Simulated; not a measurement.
# Cu3O2 (I4/mmm): relaxation of cell and atoms with PBEsol

Aim: the relaxation of cell and atoms of Cu3O2 with PBEsol.

Everything below comes from runs of the program. Logs are shortened: lines on timing, memory, paths and dates and some standing lists are left out, and cuts for length are marked.

### Step 1. Starting point

Symmetry: I4/mmm, No. 139, tetragonal system. Conventional cell: a = 4.046 Å, b = 4.046 Å, c = 7.347 Å, α = 90.00°, β = 90.00°, γ = 90.00°. Cu (site symmetry 4/mmm) is surrounded by 4 O at 2.02 Å. Cu (site symmetry -4m2) is surrounded by 2 O at 1.84 Å. Around O (site symmetry mmm) lie 4 Cu at 1.84 to 2.02 Å.

The cell comes from a database or a generator and needn't be the stable form of this composition.

### Step 2. Relaxation of cell and atoms, PBEsol

Contents of input.yaml:

```yaml
crystal:
  lattice:
    - [-2.022982, 2.022982, 3.673617]
    - [2.022982, -2.022982, 3.673617]
    - [2.022982, 2.022982, -3.673617]
  atoms:
    - { symbol: Cu, position: [0.0, 0.0, 0.0] }
    - { symbol: Cu, position: [0.75, 0.25, 0.5] }
    - { symbol: Cu, position: [0.25, 0.75, 0.5] }
    - { symbol: O, position: [0.5, 0.0, 0.5] }
    - { symbol: O, position: [0.0, 0.5, 0.5] }
hamiltonian:
  xc: pbesol
  pseudopotentials: { kind: paw }
kpoints:
  mp_grid: { grid: [9, 9, 9] }
scf:
  occupations: { method: fermi_dirac, width: 0.05 }
output:
  forces: true
  stress: true
  eigenvalues: true
relax:
  f_tol: 0.01
  max_steps: 40
  cell: { stress_tol: 0.05 }
```

Potentials or basis: built-in PAW.

Launch:

```bash
$ dft run input.yaml --threads 2 --pin off --max-ram 5632MiB --backend cpu --events-out ev --progress --plain --runs-dir out
```

Log:

```text
Warning: RAYON_NUM_THREADS=2 ignored (pool sized by the plan → 2); use --threads N
Engine: dft, x86_64-unknown-linux-gnu
Pseudopotentials: kind: paw
Pseudopotential: Cu, paw, valence charge 19, recommended cutoff 420 eV (normal), Cu.paw
Pseudopotential: O, paw, valence charge 6, recommended cutoff 420 eV (normal), O.paw
Functional definition: PBEsol
  exchange = pbesol_x
  correlation = pbesol_c
Crystal: 5 atoms, lattice volume = 60.136 Å³
Basis set: ecut = 420 eV, 1209 PW (Γ), exchange–correlation on 64×64×64 points (8 copies of the dense FFT grid, shifted against one another)
Bands: 42, of which v1, the nominal top of the filled ones, is band 35 counted from 1 (34 counted from 0)
Symmetry: 16 space group operations
Space group: I4/mmm (ITA 139), of the structure as read, at distance tolerance 3.9e-5 Å
k-points: 75 of 729
Non-local potential: Cu, projectors of the file, l = 0: 3, l = 1: 2, l = 2: 3, l = 3: 1
Non-local potential: O, projectors of the file, l = 0: 2, l = 1: 2, l = 2: 1
PAW form: soft (Blöchl's): semilocal exchange-correlation on the pseudo side does not see the compensation charge
PAW frozen core: Cu, regenerated for the run's functional, and the local potential with it (the file was generated under x = pbe(κ = 0.804, μ = 0.2195149727645171), c = pbe(β = 0.06672455060314922))
PAW frozen core: O, regenerated for the run's functional, and the local potential with it (the file was generated under x = pbe(κ = 0.804, μ = 0.2195149727645171), c = pbe(β = 0.06672455060314922))
PAW one-centre angular grid: Cu, 590 points (default); XC on 64 Gauss nodes
PAW one-centre angular grid: O, 110 points (default); XC on 64 Gauss nodes
Initial density: superposition of atomic densities (neutral atoms: chi_scale 0, normalization atom), corrected by the library's trained network
Initial wavefunctions: pseudopotential atomic-orbital guess
Functional: x = pbesol(κ = 0.804, μ = 0.12345679012345678), c = pbesol(β = 0.046)
SCF iter   1: F=—  HF=-20884.510363 eV  |F-HF|=—  |Δ(HF+E_count)|=         —  Δρ=1.98e-2  dr2=1.44e-1  ethr=1.77e-3  ⟨swp⟩=6.0  Hψ=11891  notcnv=0  defer=8
preconditioner: auto → LDOS  [metal: Δε(μ)=0.018 eV  Ē_g=10.768 eV  σ=0.050 eV  W_gap=0.09  n_scr=22 (ndim 8)  ℏωp=32.1 eV  f_vac=0.087  D(μ)=2.01/eV (n_scr^D=14)  β→1.0]
SCF iter   2: F=—  HF=-20884.667589 eV  |F-HF|=—  |Δ(HF+E_count)|=   1.57e-1  Δρ=4.39e-2  dr2=6.61e-1  ethr=2.09e-4  ⟨swp⟩=3.0  Hψ=7050  notcnv=0  defer=154  recentre
SCF iter   3: F=—  HF=-20884.475223 eV  |F-HF|=—  |Δ(HF+E_count)|=   1.92e-1  Δρ=4.78e-3  dr2=8.12e-3  ethr=2.09e-4  ⟨swp⟩=3.0  Hψ=6184  notcnv=0  defer=154
SCF iter   4: F=—  HF=-20884.473305 eV  |F-HF|=—  |Δ(HF+E_count)|=   1.92e-3  Δρ=5.07e-4  dr2=7.02e-5  ethr=1.18e-5  ⟨swp⟩=2.0  Hψ=4987  notcnv=0  defer=153
SCF iter   5: F=—  HF=-20884.473306 eV  |F-HF|=—  |Δ(HF+E_count)|=   1.47e-6  Δρ=3.19e-4  dr2=3.94e-5  ethr=1.02e-7  ⟨swp⟩=2.0  Hψ=5207  notcnv=0  defer=153
SCF iter   6: F=—  HF=-20884.473304 eV  |F-HF|=—  |Δ(HF+E_count)|=   2.07e-6  Δρ=1.17e-4  dr2=5.81e-6  ethr=5.71e-8  ⟨swp⟩=1.1  Hψ=3002  notcnv=0  defer=153
[... 86 lines left out ...]
Fermi energy:    11.302699 eV
--- Per-component energies (eV) ---
  E_band       = -1349.690796
  E_kinetic    = 1243.050751
  E_local      = -14987.659395  (includes V_loc(G=0)·N_el)
  E_nonlocal   = 1279.351994
  E_hartree    = 6532.508945
  E_xc         = -408.434250
  E_vxc        = -527.479424  (∫ρ·V_xc dr)
  E_paw        = -5185.480972  (= ΣΔE_a)
  E_vpaw       = -1421.978266  (= ΣTr[D̂ρ^β])
  E_aug_tail   = 0.005606  (compensation charges beyond the density's cutoff)
  E_ewald      = -9358.545312
  E_core_change = 0.689182  (= ΣΔE_core)
  E_smearing   = -0.015567  (= −TS)
  E_closure    = -0.000000  (closes the sum)
  Σ components = -20884.529019   (vs F -20884.529019, Δ=0.00e0)
--- Forces (eV/Å), atoms counted from 1 ---
  atom   1  Cu     0.00000000    -0.00000000    -0.00000000
  atom   2  Cu     0.00000000    -0.00000000     0.00000000
  atom   3  Cu    -0.00000000     0.00000000    -0.00000000
  atom   4  O      0.00000000     0.00000000     0.00000000
  atom   5  O      0.00000000    -0.00000000     0.00000000
  max |Σ_I F_I| component: 1.85e-28 eV/Å
--- Stress (GPa, compression-positive) ---
       -0.004269       0.000000       0.000000
        0.000000      -0.004269      -0.000000
        0.000000      -0.000000      -0.020043
  P = ⅓ Tr σ = -0.0095 GPa (-0.095 kbar)
--- Band table (eV; the first three rows and the last of 75) ---
  k-point 0: bands = ["-101.0365", "-100.7020", "-100.6999", "-58.5833", "-58.5833", "-58.5406", "-58.4449", "-58.4436", "-58.1424", "-58.1424", "-58.1258", "-58.1258", "-8.1935", "-6.7929", "4.3552", "5.3370", "5.3370", "5.9501", "6.2736", "7.9832", "8.1088", "8.1088", "8.2167", "8.8028", "8.8028", "8.9118", "8.9655", "9.0646", "9.3151", "9.3151", "9.6061", "9.7916", "10.4341", "10.4341", "11.7308", "11.8226", "16.4213", "16.4213", "18.3659", "18.6233", "22.2162", "22.4416"]
  k-point 1: bands = ["-101.0365", "-100.7019", "-100.7000", "-58.5836", "-58.5833", "-58.5403", "-58.4447", "-58.4439", "-58.1424", "-58.1403", "-58.1279", "-58.1257", "-8.1202", "-6.8294", "4.2782", "5.1197", "5.3725", "5.9562", "6.3697", "7.7019", "8.1221", "8.1583", "8.2885", "8.3813", "8.4636", "8.9800", "9.2652", "9.2928", "9.3082", "9.3593", "9.7084", "9.9062", "10.4791", "10.5304", "11.5493", "12.0133", "15.3475", "16.8940", "18.7067", "19.7375", "22.5976", "22.5998"]
  k-point 2: bands = ["-101.0365", "-100.7016", "-100.7003", "-58.5843", "-58.5832", "-58.5394", "-58.4446", "-58.4444", "-58.1427", "-58.1350", "-58.1333", "-58.1254", "-7.9270", "-6.9192", "4.0868", "4.5983", "5.3982", "5.9764", "6.2912", "7.3292", "8.1069", "8.1941", "8.2673", "8.4288", "8.4870", "9.0838", "9.1273", "9.2692", "9.3036", "9.5266", "9.5454", "10.4210", "10.5897", "11.0613", "11.2845", "12.4718", "13.8361", "17.8532", "19.4657", "20.6642", "20.9917", "23.3754"]
  k-point 74: bands = ["-101.0364", "-100.7020", "-100.6999", "-58.5836", "-58.5835", "-58.5370", "-58.4475", "-58.4446", "-58.1416", "-58.1415", "-58.1265", "-58.1264", "-7.7256", "-7.2112", "3.1732", "5.6522", "5.8932", "6.9742", "7.1200", "7.5199", "7.5654", "7.6452", "7.7673", "7.9253", "8.3771", "8.7405", "9.0021", "9.2100", "9.3798", "9.4483", "9.5447", "9.7391", "10.0111", "10.9551", "10.9729", "14.9287", "15.9814", "16.9164", "17.7564", "19.0615", "21.7976", "24.3366"]
--- Relaxed structure (5 steps of the walk, 5 accepted, 2 SCFs on fresh bases) ---
  F+E_penalty+E_count = -20884.52901913 eV   max|allowed force component| = 5.204e-18 eV/Å   (the final SCF, on the basis selected at the relaxed cell)
  cell:  # Å, volume = 57.2107 Å³
    - [-1.9847820485047465, 1.9847820485047465, 3.6307132053038833]
    - [1.9847820485047465, -1.9847820485047465, 3.6307132053038833]
    - [1.9847820485047465, 1.9847820485047465, -3.6307132053038833]
  atoms:
    - { symbol: Cu, position: [7.407542742370572e-36, -2.038332785423104e-36, 6.024534785443211e-36] }
    - { symbol: Cu, position: [0.75, 0.25000000000000006, 0.5] }
    - { symbol: Cu, position: [0.25000000000000006, 0.75, 0.5] }
    - { symbol: O, position: [0.5, -2.875240399280792e-35, 0.5] }
    - { symbol: O, position: [1.3136408201627277e-35, 0.5, 0.5] }
```

Wall time 31 s (2 threads of Intel Xeon Platinum 8375C at 2.90GHz (Ice Lake), shared host); peak memory 0.49 GiB.

What came out:

| Item | Value |
| --- | --- |
| Free energy | -20884.5290 eV |
| Relaxed volume | 11.44 Å³/atom |
| Relaxed cell | a = 4.589 Å, b = 4.589 Å, c = 4.589 Å, α = 128.75°, β = 128.75°, γ = 75.42° |
| Space group after relaxing (to 0.05 Å) | I4/mmm (No. 139) |
| Energy gained by relaxing | 11.1 meV/atom |
| Ionic steps | 7 |
| Pressure after relaxing | 0.0 GPa |
| Band gap on the k mesh | none (metal or under the smearing width) |

The path:
```tsv
step	energy change (eV)	largest force (eV/Å)	volume (Å³)
1	0.0000	0.0000	60.14
2	-0.0435	0.0000	58.77
3	-0.0635	0.0000	57.17
4	-0.0632	0.0000	57.31
5	-0.0557	0.0000	57.31
6	-0.0561	0.0000	57.21
7	-0.0557	0.0000	57.21
```

Final structure:
```xyz
5
Lattice="-1.9848 1.9848 3.6307 1.9848 -1.9848 3.6307 1.9848 1.9848 -3.6307" Properties=species:S:1:pos:R:3 pbc="T T T"
Cu    0.0000    0.0000    0.0000
Cu    0.0000    1.9848    1.8154
Cu    1.9848    0.0000    1.8154
O     0.0000    1.9848    0.0000
O     1.9848    0.0000    0.0000
```

Caveat: the plane-wave basis is chosen anew once the cell has moved, so the energies of steps on either side of that aren't comparable; the pressure holds a Pulay correction of +0.5 GPa for the finite cutoff; an odd number of electrons without spin polarisation forces a metal; a magnetic or distorted state may lie lower; the run has no spin polarisation; semilocal functionals often make such compounds metallic where correlation or magnetic order opens a gap, which also shifts bond lengths; the PAW data sets come from PBE, with cores solved anew for the run's functional, which leaves a small shift of forces and pressure. With open d or f shells a metallic result of PBEsol can be an artefact of self-interaction; +U or a hybrid may open a gap.

### Step 3. For comparison

An earlier run on the cell as given: functional PBEsol; potentials or basis built-in PAW; cutoff 420 eV (not typed: the program's choice for these potentials); k mesh 9 × 9 × 9; occupations fermi-dirac, width 0.05 eV; no spin polarisation.

* Pressure: -6.2 GPa
* Band gap on the k mesh: none (metal or under the smearing width)
